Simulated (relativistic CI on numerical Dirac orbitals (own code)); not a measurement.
# Yb XXXII (Yb³¹⁺): levels and lines, part 2 of 2

Aim: the low levels of Yb³¹⁺, their labels and the strongest lines; further runs change one setting each.

Calculated with an in-house relativistic CI code, version 4; Dirac-Coulomb-Breit CI, KLI orbitals optimised for each configuration. The steps go on from the part before.

### 3 Correlation estimate p86

Input settings:

```ini
atom Yb  Z=70  charge=31  electrons=39
nucleus A=174  rms_radius_fm=5.3108
hamiltonian dirac-coulomb  breit=on  qed=on  c_scale=1
orbitals kli  potential=per-configuration
slater_scale 1
correlation p86
mixing on
configurations
  [Kr] 4d3
  [Ar] 3d10 4s2 4p5 4d4
  [Kr] 4d2 4f
  [Ar] 3d10 4s 4p6 4d4
  [Ar] 3d10 4s2 4p5 4d3 4f
  [Ar] 3d10 4s 4p6 4d3 4f
  [Kr] 4d2 5s
  [Kr] 4d 4f 5s
  [Kr] 4d2 5p
  [Kr] 4d2 5d
  [Ar] 3d10 4s2 4p5 4d3 5s
  [Kr] 4d2 5f
  [Ar] 3d10 4p6 4d4 4f
  [Kr] 4d 5s 5p
  [Ar] 3d10 4s2 4p5 4d3 5p
  [Kr] 4d2 5g
  [Ar] 3d10 4s 4p6 4d2 4f 5s
  [Kr] 4d2 6s
  [Ar] 3d10 4s 4p6 4d3 5s
  [Kr] 4d2 6p
  [Kr] 4d2 6f
  [Kr] 4d2 7p
  [Kr] 4d 4f2
  [Kr] 4f3
  [Ar] 3d10 4s2 4p5 4d 4f3
  [Ar] 3d10 4s 4p6 4d 4f3
  [Kr] 4f2 5s
  [Kr] 4d 5s2
  [Kr] 4f 5s2
  [Ar] 3d10 4s2 4p5 4d 4f 5s2
  [Ar] 3d10 4s 4p6 4d 4f 5s2
  [Kr] 4d 5p2
  [Kr] 4f 5p2
  [Ar] 3d10 4s2 4p5 4d 4f 5p2
  [Ar] 3d10 4s 4p6 4d 4f 5p2
  [Kr] 5s 5p2
end
```

Result record:

```text
{
  "status": "converged",
  "levels [i, E_cm, J2, conf, term, w_term, w_jj]": [
    [0, 0, 3, "4s2 4p6 4d3", "4F", 0.5562, 0.9319],
    [1, 82147.732, 5, "4s2 4p6 4d3", "4F", 0.8595, 0.9621],
    [2, 102793.93, 3, "4s2 4p6 4d3", "4P", 0.409, 0.9469],
    [3, 110137.14, 7, "4s2 4p6 4d3", "4F", 0.4539, 0.8942],
    [4, 114559.73, 9, "4s2 4p6 4d3", "2G", 0.4221, 0.96],
    [5, 117127.11, 1, "4s2 4p6 4d3", "4P", 0.6192, 0.979],
    [6, 173761.75, 5, "4s2 4p6 4d3", "4P", 0.5759, 0.783],
    [7, 194551.19, 7, "4s2 4p6 4d3", "4F", 0.5226, 0.9306],
    [8, 205602.91, 9, "4s2 4p6 4d3", "4F", 0.5279, 0.9208],
    [9, 220529.77, 3, "4s2 4p6 4d3", "4P", 0.4042, 0.9747],
    [10, 229041.59, 1, "4s2 4p6 4d3", "2P", 0.6197, 0.9792],
    [11, 235174.79, 11, "4s2 4p6 4d3", "2H", 0.9883, 0.9883],
    "... 388 more rows left out ..."
  ],
  "n_levels_all": 9541,
  "total_energy [Ha]": -13546.698216,
  "configurations [conf, odd, states, E_av_cm, breit_Ha, qed_Ha, corr_Ha]": [
    ["4s2 4p6 4d3", 0, 120, 249432, 14.02, 9.567, -2.809],
    ["4s2 4p5 4d4", 1, 1260, 1.69709e+06, 13.99, 9.563, -2.802],
    ["4s2 4p6 4d2 4f", 1, 630, 1.73098e+06, 14, 9.567, -2.806],
    ["4s 4p6 4d4", 0, 420, 2.85187e+06, 13.99, 9.53, -2.8],
    ["4s2 4p5 4d3 4f", 0, 10080, 3.16045e+06, 13.97, 9.563, -2.8],
    ["4s 4p6 4d3 4f", 1, 3360, 4.31748e+06, 13.98, 9.53, -2.797],
    ["4s2 4p6 4d2 5s", 0, 90, 3.29179e+06, 14.02, 9.583, -2.752],
    ["4s2 4p6 4d 4f 5s", 1, 280, 4.77253e+06, 14, 9.583, -2.749],
    ["4s2 4p6 4d2 5p", 1, 270, 3.7666e+06, 14.02, 9.57, -2.748],
    ["4s2 4p6 4d2 5d", 0, 450, 4.40539e+06, 14.01, 9.568, -2.744],
    ["4s2 4p5 4d3 5s", 1, 1440, 4.72754e+06, 13.98, 9.579, -2.746],
    ["4s2 4p6 4d2 5f", 1, 630, 5.02076e+06, 14, 9.568, -2.735],
    ["4p6 4d4 4f", 1, 2940, 6.93708e+06, 13.95, 9.494, -2.788],
    ["4s2 4p6 4d 5s 5p", 1, 120, 6.84904e+06, 14.02, 9.586, -2.717],
    "... 22 more rows left out ..."
  ],
  "ionisation_energy [eV]": 1225.47
}
```

It took 16 s on 1 thread of Intel Xeon Platinum 8488C (Sapphire Rapids), shared host.

Shifts of the excitation energies against the main run, counted from its lowest level (cm⁻¹):

```tsv
level	main run	shift
4d3 4F5/2	82148	+0.1
4d3 [4d3/2^2 4d5/2] J=3/2	102793	+1.4
4d3 [4d3/2^2 4d5/2] J=7/2	110136	+1.2
4d3 [4d3/2^2 4d5/2] J=9/2	114558	+1.5
4d3 [4d3/2^2 4d5/2] J=1/2	117125	+2.0
4d3 [4d3/2^2 4d5/2] J=5/2 (ii)	173759	+2.4
4d3 [4d3/2 4d5/2^2] J=7/2	194550	+1.0
4d3 [4d3/2 4d5/2^2] J=9/2	205602	+1.2
4d3 [4d3/2 4d5/2^2] J=3/2	220528	+1.5
4d3 [4d3/2 4d5/2^2] J=1/2	229040	+1.8
4d3 2H11/2	235172	+2.3
4d3 [4d3/2 4d5/2^2] J=5/2	238539	+4.4
```

### 4 Without configuration mixing

The settings differ from step 3 so:

```diff
@@ -5,4 +5,4 @@
 slater_scale 1
-correlation p86
-mixing on
+correlation none
+mixing off
 configurations
```

Result record:

```text
{
  "status": "converged",
  "levels [i, E_cm, J2, conf, term, w_term, w_jj]": [
    [0, 0, 3, "4s2 4p6 4d3", "4F", 0.5642, 0.9422],
    [1, 82293.392, 5, "4s2 4p6 4d3", "4F", 0.8717, 0.9718],
    [2, 104136.49, 3, "4s2 4p6 4d3", "4P", 0.4058, 0.9555],
    [3, 111373.32, 7, "4s2 4p6 4d3", "4F", 0.4729, 0.8961],
    [4, 116124.59, 9, "4s2 4p6 4d3", "2G", 0.4274, 0.9685],
    [5, 119198.71, 1, "4s2 4p6 4d3", "4P", 0.6173, 0.9928],
    [6, 176374.58, 5, "4s2 4p6 4d3", "4P", 0.5837, 0.7839],
    [7, 195459.44, 7, "4s2 4p6 4d3", "4F", 0.5147, 0.936],
    [8, 206612.67, 9, "4s2 4p6 4d3", "4F", 0.5354, 0.9258],
    [9, 222093.64, 3, "4s2 4p6 4d3", "4P", 0.4147, 0.9854],
    [10, 230427.28, 1, "4s2 4p6 4d3", "2P", 0.6173, 0.9928],
    [11, 237379.26, 11, "4s2 4p6 4d3", "2H", 1, 1],
    [12, 243257.39, 5, "4s2 4p6 4d3", "2D", 0.5478, 0.7807],
    [13, 258412.3, 5, "4s2 4p6 4d3", "2D", 0.4182, 0.9443],
    [14, 266292.33, 7, "4s2 4p6 4d3", "2F", 0.8555, 0.9601],
    [15, 310868.87, 3, "4s2 4p6 4d3", "2D", 0.5212, 0.6907],
    "... 384 more rows left out ..."
  ],
  "n_levels_all": 9541,
  "total_energy [Ha]": -13543.720122,
  "configurations [conf, odd, states, E_av_cm, breit_Ha, qed_Ha, corr_Ha]": [
    ["4s2 4p6 4d3", 0, 120, 212247, 14.02, 9.567, "-"],
    ["4s2 4p5 4d4", 1, 1260, 1.65851e+06, 13.99, 9.563, "-"],
    ["4s2 4p6 4d2 4f", 1, 630, 1.69321e+06, 14, 9.567, "-"],
    ["4s 4p6 4d4", 0, 420, 2.81268e+06, 13.99, 9.53, "-"],
    ["4s2 4p5 4d3 4f", 0, 10080, 3.1213e+06, 13.97, 9.563, "-"],
    ["4s 4p6 4d3 4f", 1, 3360, 4.27772e+06, 13.98, 9.53, "-"],
    ["4s2 4p6 4d2 5s", 0, 90, 3.24206e+06, 14.02, 9.583, "-"],
    ["4s2 4p6 4d 4f 5s", 1, 280, 4.72235e+06, 14, 9.583, "-"],
    ["4s2 4p6 4d2 5p", 1, 270, 3.71612e+06, 14.02, 9.57, "-"],
    ["4s2 4p6 4d2 5d", 0, 450, 4.35402e+06, 14.01, 9.568, "-"],
    ["4s2 4p5 4d3 5s", 1, 1440, 4.67653e+06, 13.98, 9.579, "-"],
    ["4s2 4p6 4d2 5f", 1, 630, 4.9674e+06, 14, 9.568, "-"],
    ["4p6 4d4 4f", 1, 2940, 6.89538e+06, 13.95, 9.494, "-"],
    ["4s2 4p6 4d 5s 5p", 1, 120, 6.79167e+06, 14.02, 9.586, "-"],
    "... 22 more rows left out ..."
  ]
}
```

Run time: 16 s. Hardware: 1 thread of Intel Xeon Platinum 8488C (Sapphire Rapids), shared host.

How the levels moved (cm⁻¹, from the main run's lowest level):

```tsv
level	main run	shift
4d3 4F5/2	82148	+145.8
4d3 [4d3/2^2 4d5/2] J=3/2	102793	+1343.9
4d3 [4d3/2^2 4d5/2] J=7/2	110136	+1237.4
4d3 [4d3/2^2 4d5/2] J=9/2	114558	+1566.4
4d3 [4d3/2^2 4d5/2] J=1/2	117125	+2073.6
4d3 [4d3/2^2 4d5/2] J=5/2 (ii)	173759	+2615.3
4d3 [4d3/2 4d5/2^2] J=7/2	194550	+909.3
4d3 [4d3/2 4d5/2^2] J=9/2	205602	+1010.9
4d3 [4d3/2 4d5/2^2] J=3/2	220528	+1565.3
4d3 [4d3/2 4d5/2^2] J=1/2	229040	+1387.5
4d3 2H11/2	235172	+2206.8
4d3 [4d3/2 4d5/2^2] J=5/2	238539	+4718.1
```

### 5 The first 3 configurations alone

Input settings:

```ini
atom Yb  Z=70  charge=31  electrons=39
nucleus A=174  rms_radius_fm=5.3108
hamiltonian dirac-coulomb  breit=on  qed=on  c_scale=1
orbitals kli  potential=per-configuration
slater_scale 1
correlation none
mixing on
configurations
  [Kr] 4d3
  [Ar] 3d10 4s2 4p5 4d4
  [Kr] 4d2 4f
end
```

Result record:

```text
{
  "status": "converged",
  "levels [i, E_cm, J2, conf, term, w_term, w_jj]": [
    [0, 0, 3, "4p6 4d3", "4F", 0.5642, 0.9422],
    [1, 82293.392, 5, "4p6 4d3", "4F", 0.8717, 0.9718],
    [2, 104136.49, 3, "4p6 4d3", "4P", 0.4058, 0.9555],
    [3, 111373.32, 7, "4p6 4d3", "4F", 0.4729, 0.8961],
    [4, 116124.59, 9, "4p6 4d3", "2G", 0.4274, 0.9685],
    [5, 119198.71, 1, "4p6 4d3", "4P", 0.6173, 0.9928],
    [6, 176374.58, 5, "4p6 4d3", "4P", 0.5837, 0.7839],
    [7, 195459.44, 7, "4p6 4d3", "4F", 0.5147, 0.936],
    [8, 206612.67, 9, "4p6 4d3", "4F", 0.5354, 0.9258],
    [9, 222093.64, 3, "4p6 4d3", "4P", 0.4147, 0.9854],
    [10, 230427.28, 1, "4p6 4d3", "2P", 0.6173, 0.9928],
    [11, 237379.26, 11, "4p6 4d3", "2H", 1, 1],
    "... 268 more rows left out ..."
  ],
  "n_levels_all": 280,
  "total_energy [Ha]": -13543.720122,
  "configurations [conf, odd, states, E_av_cm, breit_Ha, qed_Ha, corr_Ha]": [
    ["4p6 4d3", 0, 120, 212247, 14.02, 9.567, "-"],
    ["4p5 4d4", 1, 1260, 1.65851e+06, 13.99, 9.563, "-"],
    ["4p6 4d2 4f", 1, 630, 1.69321e+06, 14, 9.567, "-"]
  ]
}
```

Run time: 0.64 s. Hardware: 1 thread of Intel Xeon Platinum 8488C (Sapphire Rapids), shared host.

Shifts of the excitation energies against the main run, counted from its lowest level (cm⁻¹):

```tsv
level	main run	shift
4d3 4F5/2	82148	+145.8
4d3 [4d3/2^2 4d5/2] J=3/2	102793	+1343.9
4d3 [4d3/2^2 4d5/2] J=7/2	110136	+1237.4
4d3 [4d3/2^2 4d5/2] J=9/2	114558	+1566.4
4d3 [4d3/2^2 4d5/2] J=1/2	117125	+2073.6
4d3 [4d3/2^2 4d5/2] J=5/2 (ii)	173759	+2615.3
4d3 [4d3/2 4d5/2^2] J=7/2	194550	+909.3
4d3 [4d3/2 4d5/2^2] J=9/2	205602	+1010.9
4d3 [4d3/2 4d5/2^2] J=3/2	220528	+1565.3
4d3 [4d3/2 4d5/2^2] J=1/2	229040	+1387.5
4d3 2H11/2	235172	+2206.8
4d3 [4d3/2 4d5/2^2] J=5/2	238539	+4718.1
```

### 6 What each setting moved

What follows sums up all 2 parts.

| run | time | mean size of shift, levels followed (cm⁻¹) | lowest level | ionisation energy (eV) |
| --- | --- | --- | --- | --- |
| main run | 16 s | 0 | 4d3 [4d3/2^3] J=3/2 | 1223.5 |
| correlation estimate p86 | 16 s | 1.7 | 4d3 [4d3/2^3] J=3/2 | 1225.5 |
| without configuration mixing | 16 s | 1732 | 4d3 [4d3/2^3] J=3/2 | - |
| the first 3 configurations alone | 0.64 s | 1732 | 4d3 [4d3/2^3] J=3/2 | - |

The tabulated theoretical ionisation energy (NIST) is 1224 eV.

### 7 Summary of results

| quantity | value |
| --- | --- |
| lowest level | 4d3 [4d3/2^3] J=3/2 |
| first excitation | 4d3 4F5/2, 82148 cm⁻¹ |
| lowest level of the other parity | 4p5 4d4 [4p3/2^3 4d3/2^4] J=3/2°, 144.16 eV |
| levels in the model | 9541 |
| fastest E1 line (by rate) to the lowest level among the lowest 400 of 9541 levels | 5.722 nm, from 4d2 4f [4d3/2^2 4f5/2] J=5/2° |
| ionisation energy | 1223.5 eV |
| ionisation energy, tabulated theoretical (NIST) | 1224 eV |

What this shows: The lowest level is 4d3 [4d3/2^3] J=3/2, 56 % pure in LS and 93 % in jj coupling; over the low levels the means are 58 and 93 %, so jj coupling describes them better. The ionisation energy agrees with the tabulated theoretical value within its uncertainty of 4 eV. Lifetimes count radiative decay inside the model alone.
